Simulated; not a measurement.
# Ga3B6C: a trial structure relaxed, part 3 of 3

Aim: relax a trial structure of Ga3B6C and see where it ends.

DFT PBE, scalar-relativistic, plane waves, PAW. The steps go on from the part before.

## Step 5: Spin check on a coarse mesh

input.yaml

```yaml
crystal:
  lattice:
    - [0.0, 3.857786081, 3.857786081]
    - [3.857786081, 0.0, 3.857786081]
    - [3.857786081, 3.857786081, 0.0]
  atoms:
    - { symbol: Ga, position: [0.25, 0.25, 0.25] }
    - { symbol: Ga, position: [0.75, 0.75, 0.75] }
    - { symbol: Ga, position: [0.5, 0.5, 0.5] }
    - { symbol: B, position: [0.2028854574, 0.2028854574, 0.7971145426] }
    - { symbol: B, position: [0.2028854574, 0.7971145426, 0.7971145426] }
    - { symbol: B, position: [0.7971145426, 0.7971145426, 0.2028854574] }
    - { symbol: B, position: [0.2028854574, 0.7971145426, 0.2028854574] }
    - { symbol: B, position: [0.7971145426, 0.2028854574, 0.7971145426] }
    - { symbol: B, position: [0.7971145426, 0.2028854574, 0.2028854574] }
    - { symbol: C, position: [0.0, 0.0, 0.0], spin: 1.0 }
basis:
  ecutwfc: 420
kpoints:
  mp_grid: { grid: [4, 4, 4] }
hamiltonian:
  xc: pbe
scf:
  occupations: { method: gaussian, width: 0.1 }
  lower_state_search: "off"
output:
  forces: true
  stress: true
  eigenvalues: true
  populations: true
magnetization:
  spin_polarized: true
```

Run with:

```console
$ dft run input.yaml --threads 1 --pin off --max-ram 2048MiB --backend cpu --events-out ev --progress --plain --runs-dir out
```

Output, cut to the lines that bear on the results:

```text
[...]
SCF converged after 15 iterations
Magnetization: 0.0000 μB (30.5000 up, 30.5000 down)
Absolute magnetization: 0.0000 μB (∫|ρ↑−ρ↓|, with the PAW one-centre terms)
Spin contamination: 0.0000 ħ² per cell (⟨S²⟩ above its minimum at these occupations)
[...]
Free energy (F): -12521.685690 eV
[...]
E sigma→0 (E₀):  -12521.668967 eV
Entropy (-TS):   -0.033446 eV (-3.345 meV/atom)
Fermi energy:    9.132839 eV
[...]
--- Löwdin populations: 10 sites ---
  site symbol       q [e]    m [muB]
     0     Ga     12.7065    -0.0000
     1     Ga     12.7065    -0.0000
     2     Ga     12.6903    -0.0000
     3      B      3.0617     0.0000
     4      B      3.0617     0.0000
     5      B      3.0617     0.0000
     6      B      3.0617     0.0000
     7      B      3.0617     0.0000
     8      B      3.0617     0.0000
     9      C      4.3038    -0.0000
  spilling = 0.003652 (of n_electrons = 61.000000)
```

Run time: 8.9 s. Hardware: 1 thread of Arm Neoverse V2, shared host; peak memory 0.41 GiB.

Site by site:

| atom | Löwdin electrons |
| --- | --- |
| Ga1 | 12.71 |
| Ga2 | 12.71 |
| Ga3 | 12.69 |
| B4 | 3.06 |
| B5 | 3.06 |
| B6 | 3.06 |
| B7 | 3.06 |
| B8 | 3.06 |
| B9 | 3.06 |
| C10 | 4.30 |

The Löwdin counts miss 0.22 of the 61 electrons, which the atomic orbitals do not span, so they are no charges.

The same cell is solved with trial moments on C. The largest site moment that stays is 0.00 μB and the cell's total 0.00 μB. The workflow keeps spin only above 0.25 μB on a site, so the next run goes without spin.

## Step 6: Final relaxation

The end of the coarse run is made exact in the group found at a tolerance of 0.06 Å and reduced to its primitive cell.

Edit input.yaml of step 5 so:

```diff
@@ -15,3 +15,3 @@
     - { symbol: B, position: [0.7971145426, 0.2028854574, 0.2028854574] }
-    - { symbol: C, position: [0.0, 0.0, 0.0], spin: 1.0 }
+    - { symbol: C, position: [0.0, 0.0, 0.0] }
 basis:
@@ -19,3 +19,3 @@
 kpoints:
-  mp_grid: { grid: [4, 4, 4] }
+  mp_grid: { grid: [8, 8, 8] }
 hamiltonian:
@@ -24,3 +24,2 @@
   occupations: { method: gaussian, width: 0.1 }
-  lower_state_search: "off"
 output:
@@ -29,4 +28,6 @@
   eigenvalues: true
-  populations: true
-magnetization:
-  spin_polarized: true
+relax:
+  adjacent_minimum: "off"
+  f_tol: 0.01
+  max_steps: 80
+  cell: { stress_tol: 0.05 }
```

Run with:

```console
$ dft run input.yaml --threads 1 --pin off --max-ram 2048MiB --backend cpu --events-out ev --progress --plain --runs-dir out
```

Output:

```text
Warning: RAYON_NUM_THREADS=1 ignored (pool sized by the plan → 1); use --threads N
[... 10 set-up lines as earlier in the session ...]
Crystal: 10 atoms, lattice volume = 114.827 Å³
Basis set: ecut = 420 eV, 2229 PW (Γ), exchange–correlation on 80×80×80 points (8 copies of the dense FFT grid, shifted against one another)
Bands: 41, of which v1, the nominal top of the filled ones, is band 31 counted from 1 (30 counted from 0)
[... 1 set-up line as earlier in the session ...]
Space group: Fm-3m (ITA 225), of the structure as read, at distance tolerance 4.9e-5 Å
k-points: 29 of 512
[... 10 set-up lines as earlier in the session ...]
SCF iter   1: F=—  HF=-12521.794994 eV  |F-HF|=—  |Δ(HF+E_count)|=         —  Δρ=8.59e-3  dr2=7.85e-2  ethr=1.77e-3  ⟨swp⟩=5.3  Hψ=4902  notcnv=0  defer=3
preconditioner: auto → Kerker (q_TF=auto, 2.455 Å⁻¹)  [metal: Δε(μ)=0.010 eV  Ē_g=13.339 eV  σ=0.100 eV  W_gap=0.05  n_scr=26 (ndim 8)  ℏωp=27.1 eV  f_vac=0.000  D(μ)=4.37/eV (n_scr^D=26)]
SCF iter   2: F=—  HF=-12521.776146 eV  |F-HF|=—  |Δ(HF+E_count)|=   1.88e-2  Δρ=4.03e-3  dr2=1.68e-2  ethr=1.29e-4  ⟨swp⟩=2.1  Hψ=1979  notcnv=0  defer=8
SCF iter   3: F=—  HF=-12521.772092 eV  |F-HF|=—  |Δ(HF+E_count)|=   4.05e-3  Δρ=1.23e-3  dr2=2.17e-3  ethr=2.75e-5  ⟨swp⟩=2.0  Hψ=1968  notcnv=0  defer=8
SCF iter   4: F=—  HF=-12521.771316 eV  |F-HF|=—  |Δ(HF+E_count)|=   7.76e-4  Δρ=4.19e-4  dr2=2.46e-4  ethr=3.56e-6  ⟨swp⟩=2.0  Hψ=1958  notcnv=0  defer=8
SCF iter   5: F=—  HF=-12521.771259 eV  |F-HF|=—  |Δ(HF+E_count)|=   5.63e-5  Δρ=1.32e-4  dr2=2.15e-5  ethr=4.04e-7  ⟨swp⟩=2.0  Hψ=1956  notcnv=0  defer=8
SCF iter   6: F=—  HF=-12521.771263 eV  |F-HF|=—  |Δ(HF+E_count)|=   4.04e-6  Δρ=2.75e-5  dr2=8.80e-7  ethr=3.53e-8  ⟨swp⟩=2.0  Hψ=1894  notcnv=0  defer=8
SCF iter   7: F=—  HF=-12521.771264 eV  |F-HF|=—  |Δ(HF+E_count)|=   2.86e-7  Δρ=1.62e-5  dr2=2.05e-7  ethr=1.64e-10  ⟨swp⟩=9.3  Hψ=5255  notcnv=0
SCF iter   8: F=-12521.771263 eV  HF=-12521.771263 eV  |F-HF|=2.13e-9  |Δ(HF+E_count)|=   2.01e-7  Δρ=4.82e-6  dr2=2.09e-8  ethr=1.64e-10  ⟨swp⟩=4.0  Hψ=3944  notcnv=0
SCF 1 converged in 8 iterations: F = -12521.771263 eV  dr2 = 2.09e-8
relax step   1: F+E_penalty+E_count = -12521.77126335 eV  Δ(F+E_penalty+E_count) = +0.000e0 eV  max|allowed force component| = 2.700e-2 eV/Å  Δτ_max = 0.0000 Å  P = -0.027 GPa  Ω = 114.827 Å³  (8 SCF iters, dr2 threshold 1.00e-7 eV, accepted)
Crystal: 10 atoms, lattice volume = 114.894 Å³
[... 2 set-up lines as earlier in the session ...]
iter 1 solved again at ethr=2.82e-8 eV; its pass at ethr=3.10e-3 eV (dr2=1.72e-5 eV) is discarded
SCF iter   1: F=—  HF=-12521.771254 eV  |F-HF|=—  |Δ(HF+E_count)|=         —  Δρ=9.66e-5  dr2=1.63e-5  ethr=2.82e-8  ⟨swp⟩=2.2  Hψ=4678  notcnv=0
preconditioner: auto → Kerker (q_TF=auto, 2.455 Å⁻¹)  [metal: Δε(μ)=0.004 eV  Ē_g=13.221 eV  σ=0.100 eV  W_gap=0.02  n_scr=26 (ndim 8)  ℏωp=27.1 eV  f_vac=0.000  D(μ)=4.58/eV (n_scr^D=26)]
SCF iter   2: F=—  HF=-12521.771257 eV  |F-HF|=—  |Δ(HF+E_count)|=   2.85e-6  Δρ=5.13e-5  dr2=4.87e-6  ethr=2.67e-8  ⟨swp⟩=1.1  Hψ=1196  notcnv=0
SCF iter   3: F=—  HF=-12521.771256 eV  |F-HF|=—  |Δ(HF+E_count)|=   1.08e-6  Δρ=1.39e-5  dr2=3.84e-7  ethr=7.98e-9  ⟨swp⟩=2.2  Hψ=1957  notcnv=0
SCF iter   4: F=-12521.771256 eV  HF=-12521.771256 eV  |F-HF|=3.39e-8  |Δ(HF+E_count)|=   1.47e-7  Δρ=3.89e-6  dr2=2.84e-8  ethr=7.47e-11  ⟨swp⟩=3.1  Hψ=4787  notcnv=0
SCF 2 converged in 4 iterations: F = -12521.771256 eV  dr2 = 2.84e-8
relax step   2: F+E_penalty+E_count = -12521.77125557 eV  Δ(F+E_penalty+E_count) = +7.781e-6 eV  max|allowed force component| = 1.539e-2 eV/Å  Δτ_max = 0.0007 Å  P = -0.048 GPa  Ω = 114.894 Å³  energy of the carried Pulay correction = -8.052e-5 eV  (4 SCF iters, dr2 threshold 4.56e-8 eV, accepted)
Crystal: 10 atoms, lattice volume = 114.873 Å³
iter 1 solved again at ethr=9.17e-8 eV; its pass at ethr=3.10e-3 eV (dr2=5.60e-5 eV) is discarded
SCF iter   1: F=—  HF=-12521.771325 eV  |F-HF|=—  |Δ(HF+E_count)|=         —  Δρ=1.59e-4  dr2=5.11e-5  ethr=9.17e-8  ⟨swp⟩=1.1  Hψ=4217  notcnv=0
preconditioner: auto → Kerker (q_TF=auto, 2.455 Å⁻¹)  [metal: Δε(μ)=0.008 eV  Ē_g=13.224 eV  σ=0.100 eV  W_gap=0.05  n_scr=26 (ndim 8)  ℏωp=27.1 eV  f_vac=0.000  D(μ)=4.57/eV (n_scr^D=26)]
SCF iter   2: F=—  HF=-12521.771322 eV  |F-HF|=—  |Δ(HF+E_count)|=   3.06e-6  Δρ=6.63e-5  dr2=1.12e-5  ethr=8.38e-8  ⟨swp⟩=2.0  Hψ=1936  notcnv=0
SCF iter   3: F=—  HF=-12521.771312 eV  |F-HF|=—  |Δ(HF+E_count)|=   9.72e-6  Δρ=1.48e-5  dr2=3.79e-7  ethr=1.83e-8  ⟨swp⟩=2.0  Hψ=2077  notcnv=0
SCF iter   4: F=—  HF=-12521.771312 eV  |F-HF|=—  |Δ(HF+E_count)|=   6.50e-8  Δρ=5.95e-6  dr2=3.15e-8  ethr=6.21e-10  ⟨swp⟩=2.0  Hψ=2084  notcnv=0
SCF iter   5: F=-12521.771312 eV  HF=-12521.771312 eV  |F-HF|=2.68e-9  |Δ(HF+E_count)|=   4.00e-8  Δρ=1.91e-6  dr2=5.68e-9  ethr=2.43e-11  ⟨swp⟩=4.2  Hψ=3987  notcnv=0
SCF 3 converged in 5 iterations: F = -12521.771312 eV  dr2 = 5.68e-9
relax step   3: F+E_penalty+E_count = -12521.77131177 eV  Δ(F+E_penalty+E_count) = -5.620e-5 eV  max|allowed force component| = 1.421e-3 eV/Å  Δτ_max = 0.0007 Å  P = +0.014 GPa  Ω = 114.873 Å³  energy of the carried Pulay correction = -5.485e-5 eV  (5 SCF iters, dr2 threshold 1.48e-8 eV, accepted)
[... 1 set-up line as earlier in the session ...]
iter 1 solved again at ethr=2.04e-7 eV; its pass at ethr=3.10e-3 eV (dr2=1.24e-4 eV) is discarded
SCF iter   1: F=—  HF=-12521.771343 eV  |F-HF|=—  |Δ(HF+E_count)|=         —  Δρ=2.58e-6  dr2=1.09e-8  ethr=2.04e-7  ⟨swp⟩=3.0  Hψ=7467  notcnv=0
eigensolver tolerance schedule: the retry pair's looser diagonalisation over-reported the residual by 11444.50 of it (diagonalisation noise at 3.03 of the residual, at the tolerance the schedule requests for it); recorded, not acted on — ethr = c·dr2/N_el stays at c = 1.0e-1
preconditioner: auto → Kerker (q_TF=auto, 2.455 Å⁻¹)  [metal: Δε(μ)=0.007 eV  Ē_g=13.225 eV  σ=0.100 eV  W_gap=0.04  n_scr=26 (ndim 8)  ℏωp=27.1 eV  f_vac=0.000  D(μ)=4.57/eV (n_scr^D=26)]
SCF iter   2: F=—  HF=-12521.771344 eV  |F-HF|=—  |Δ(HF+E_count)|=   1.03e-6  Δρ=1.44e-6  dr2=2.33e-9  ethr=1.78e-11  ⟨swp⟩=3.0  Hψ=2454  notcnv=0
SCF iter   3: F=—  HF=-12521.771344 eV  |F-HF|=—  |Δ(HF+E_count)|=  7.28e-12  Δρ=8.61e-7  dr2=9.98e-10  ethr=3.82e-12  ⟨swp⟩=2.0  Hψ=2019  notcnv=0
SCF iter   4: F=—  HF=-12521.771344 eV  |F-HF|=—  |Δ(HF+E_count)|=  5.09e-11  Δρ=3.41e-7  dr2=1.32e-10  ethr=1.64e-12  ⟨swp⟩=2.0  Hψ=2092  notcnv=0
SCF iter   5: F=-12521.771344 eV  HF=-12521.771344 eV  |F-HF|=2.91e-11  |Δ(HF+E_count)|=  5.46e-11  Δρ=1.86e-7  dr2=4.10e-11  ethr=1.00e-12  ⟨swp⟩=4.5  Hψ=4078  notcnv=0
SCF 4 converged in 5 iterations: F = -12521.771344 eV  dr2 = 4.10e-11
relax step   4: F+E_penalty+E_count = -12521.77134394 eV  Δ(F+E_penalty+E_count) = -3.217e-5 eV  max|allowed force component| = 1.467e-3 eV/Å  Δτ_max = 0.0000 Å  P = +0.014 GPa  Ω = 114.873 Å³  stress off target by 1.41e-2 GPa  SCF on the basis re-selected at this cell (its energy is not comparable with the rows above)  (5 SCF iters)
basis re-selected at this cell: Δ(F+E_penalty+E_count) = -3.217e-5 eV, ΔP = +0.000 GPa vs the last step (what re-selecting the basis moved, of the pressure what is left beyond the Pulay correction that the steps carried, after the strain that the cell walked since its last selection, with what the two solves' SCF thresholds leave and, on support functions, any second-order correction that the steps lacked; it is no measure of the basis error at this ecutwfc). This SCF's stress stands 1.41e-2 GPa from its target on what of the cell is left free (relax.cell.stress_tol is 5.00e-2 GPa) and its largest allowed force component is 1.47e-3 eV/Å (relax.f_tol is 1.00e-2 eV/Å): within both
SCF converged after 5 iterations
Free energy (F): -12521.771344 eV
Harris-Foulkes:  -12521.771344 eV  (|F-HF|=2.91e-11)
Internal energy: -12521.748491 eV  (E = F + TS)
E sigma→0 (E₀):  -12521.759917 eV
Entropy (-TS):   -0.022853 eV (-2.285 meV/atom)
Fermi energy:    9.275321 eV
--- Per-component energies (eV) ---
  E_band       = -79.425431
  E_kinetic    = 697.194207
  E_local      = -6036.346070  (includes V_loc(G=0)·N_el)
  E_nonlocal   = 1379.663545
  E_hartree    = 2790.919955
  E_xc         = -438.935281
  E_vxc        = -450.124269  (∫ρ·V_xc dr)
  E_paw        = -6533.997967  (= ΣΔE_a)
  E_vpaw       = -1251.652337  (= ΣTr[D̂ρ^β])
  E_aug_tail   = -0.000416  (compensation charges beyond the density's cutoff)
  E_ewald      = -4380.246463
  E_smearing   = -0.022853  (= −TS)
  E_closure    = -0.000000  (closes the sum)
  Σ components = -12521.771344   (vs F -12521.771344, Δ=0.00e0)
--- Forces (eV/Å), atoms counted from 1 ---
  atom   1  Ga    -0.00000000     0.00000000     0.00000000
  atom   2  Ga     0.00000000     0.00000000    -0.00000000
  atom   3  Ga     0.00000000    -0.00000000    -0.00000000
  atom   4  B     -0.00000000     0.00000000     0.00146684
  atom   5  B     -0.00146684     0.00000000     0.00000000
  atom   6  B      0.00000000    -0.00000000    -0.00146684
  atom   7  B     -0.00000000     0.00146684    -0.00000000
  atom   8  B      0.00000000    -0.00146684     0.00000000
  atom   9  B      0.00146684    -0.00000000    -0.00000000
  atom  10  C      0.00000000    -0.00000000    -0.00000000
  max |Σ_I F_I| component: 1.40e-17 eV/Å
--- Stress (GPa, compression-positive) ---
        0.014073      -0.000000      -0.000000
       -0.000000       0.014073      -0.000000
       -0.000000      -0.000000       0.014073
  P = ⅓ Tr σ = 0.0141 GPa (0.141 kbar)
--- Band table (eV; the first three rows and the last of 29) ---
  k-point 0: bands = ["-9.1649", "-5.6336", "-5.6336", "-5.5550", "-5.5550", "-5.5550", "-5.5427", "-5.5427", "-5.5427", "-5.4988", "-5.4988", "-5.4699", "-5.4699", "-5.4699", "-5.4674", "-5.4674", "-1.7516", "-1.7516", "-1.7516", "-1.2382", "4.1002", "4.1002", "4.1002", "4.9196", "4.9196", "4.9196", "4.9341", "5.8412", "6.2627", "6.2627", "9.4653", "9.4653", "9.4653", "11.8054", "11.8054", "11.8054", "13.4487", "14.1274", "14.1274", "15.4784", "15.4784"]
  k-point 1: bands = ["-9.1551", "-5.6334", "-5.6334", "-5.5611", "-5.5565", "-5.5565", "-5.5373", "-5.5373", "-5.5253", "-5.4992", "-5.4992", "-5.4772", "-5.4751", "-5.4751", "-5.4650", "-5.4650", "-2.0449", "-1.7651", "-1.7651", "-0.8752", "3.3271", "4.0645", "4.0645", "4.5075", "4.8905", "4.8905", "5.7959", "6.5244", "6.5387", "6.5387", "9.1894", "9.4722", "9.4722", "11.4517", "11.4517", "11.8639", "13.6217", "13.8960", "13.8960", "15.4701", "15.4701"]
  k-point 2: bands = ["-9.1315", "-5.6322", "-5.6322", "-5.5586", "-5.5586", "-5.5573", "-5.5262", "-5.5262", "-5.5041", "-5.4997", "-5.4997", "-5.4908", "-5.4833", "-5.4833", "-5.4645", "-5.4645", "-2.4109", "-1.7969", "-1.7969", "-0.3054", "2.3748", "3.8654", "3.8654", "4.2293", "5.1456", "5.1456", "6.7572", "7.0122", "7.0122", "7.1580", "9.3316", "9.3316", "9.4804", "11.0257", "11.0257", "12.0211", "13.3109", "13.3109", "13.5050", "14.9238", "14.9238"]
  k-point 28: bands = ["-9.0777", "-5.6163", "-5.6138", "-5.5630", "-5.5630", "-5.5610", "-5.5277", "-5.5136", "-5.5136", "-5.5038", "-5.4898", "-5.4855", "-5.4855", "-5.4704", "-5.4704", "-5.4514", "-2.3490", "-2.3490", "-2.1263", "0.5838", "2.4397", "2.4397", "2.9779", "5.1895", "5.1895", "6.1451", "6.5416", "7.3983", "8.5990", "8.5990", "8.9190", "10.2001", "10.2001", "10.4747", "10.7643", "12.0240", "12.3746", "12.9818", "12.9818", "13.7338", "13.7338"]
--- Relaxed structure (3 steps of the walk, 3 accepted, 1 SCFs on fresh bases) ---
  F+E_penalty+E_count = -12521.77134394 eV   max|allowed force component| = 1.467e-3 eV/Å   (the final SCF, on the basis selected at the relaxed cell)
  cell:  # Å, volume = 114.8728 Å³
    - [-4.3748545813689484e-34, 3.8582972237709785, 3.8582972237709785]
    - [3.8582972237709785, -3.120915370148549e-34, 3.8582972237709785]
    - [3.8582972237709785, 3.8582972237709785, -6.170177071084504e-35]
  atoms:
    - { symbol: Ga, position: [0.25, 0.25, 0.25] }
    - { symbol: Ga, position: [0.75, 0.75, 0.75] }
    - { symbol: Ga, position: [0.5, 0.5, 0.5] }
    - { symbol: B, position: [0.2027076252323516, 0.2027076252323516, 0.7972923747676486] }
    - { symbol: B, position: [0.20270762523235164, 0.7972923747676486, 0.7972923747676485] }
    - { symbol: B, position: [0.7972923747676486, 0.7972923747676486, 0.20270762523235164] }
    - { symbol: B, position: [0.20270762523235164, 0.7972923747676486, 0.20270762523235164] }
    - { symbol: B, position: [0.7972923747676486, 0.20270762523235164, 0.7972923747676485] }
    - { symbol: B, position: [0.7972923747676486, 0.20270762523235164, 0.20270762523235164] }
    - { symbol: C, position: [-7.026064624379512e-21, -9.836490474131221e-21, 7.026064624379494e-21] }
```

Run time: 30 s. Hardware: 1 thread of Arm Neoverse V2, shared host; peak memory 0.44 GiB.

The steps of the relaxation:

```csv
step,energy from step 1 (eV/cell),largest force component (eV/Å),pressure (GPa),volume (Å³)
1,0.0000,0.0270,-0.03,114.83
2,0.0000,0.0154,-0.05,114.89
3,0.0000,0.0014,0.01,114.87
4,-0.0001,0.0015,0.01,114.87
```

Step 1 is the start. Step 4 repeats the geometry before it on a plane-wave basis chosen anew for that cell, so its energy need not be comparable with the rows above.

Lengths and angles in the start's conventional setting:

|  | before | after | change |
| --- | --- | --- | --- |
| a (Å) | 7.716 | 7.717 | 0.0 % |
| b (Å) | 7.716 | 7.717 | 0.0 % |
| c (Å) | 7.716 | 7.717 | 0.0 % |
| volume (Å³/atom) | 11.48 | 11.49 | 0.0 % |
| shortest distance (Å) | 1.565 | 1.564 | -0.1 % |
| space group (0.01 Å) | Fm-3m | Fm-3m | same |

The run keeps the 48 symmetry operations of the start, so it could not have lowered the symmetry.

## Step 7: What came out

This closing draws on all 3 parts. Changes of volume or cell count from the first structure of part 1.

| quantity | value |
| --- | --- |
| symmetry at the end (tolerance 0.05 Å) | space group Fm-3m (No. 225) |
| conventional cell | a = 7.717 Å, b = 7.717 Å, c = 7.717 Å, α = 90.00°, β = 90.00°, γ = 90.00° |
| volume | 11.49 Å³/atom |
| energy over the elements | +1.37 eV/atom |
| gap on the mesh | none (metal) |

**Reading.** The space group Fm-3m (No. 225) is kept, and the volume per atom grows by 3.6 % from the first guess. The formation energy is positive, so the separate elements lie lower. No finished test with a distortion of lower symmetry is shown, so the end may be a saddle point. Other magnetic orders were not searched.
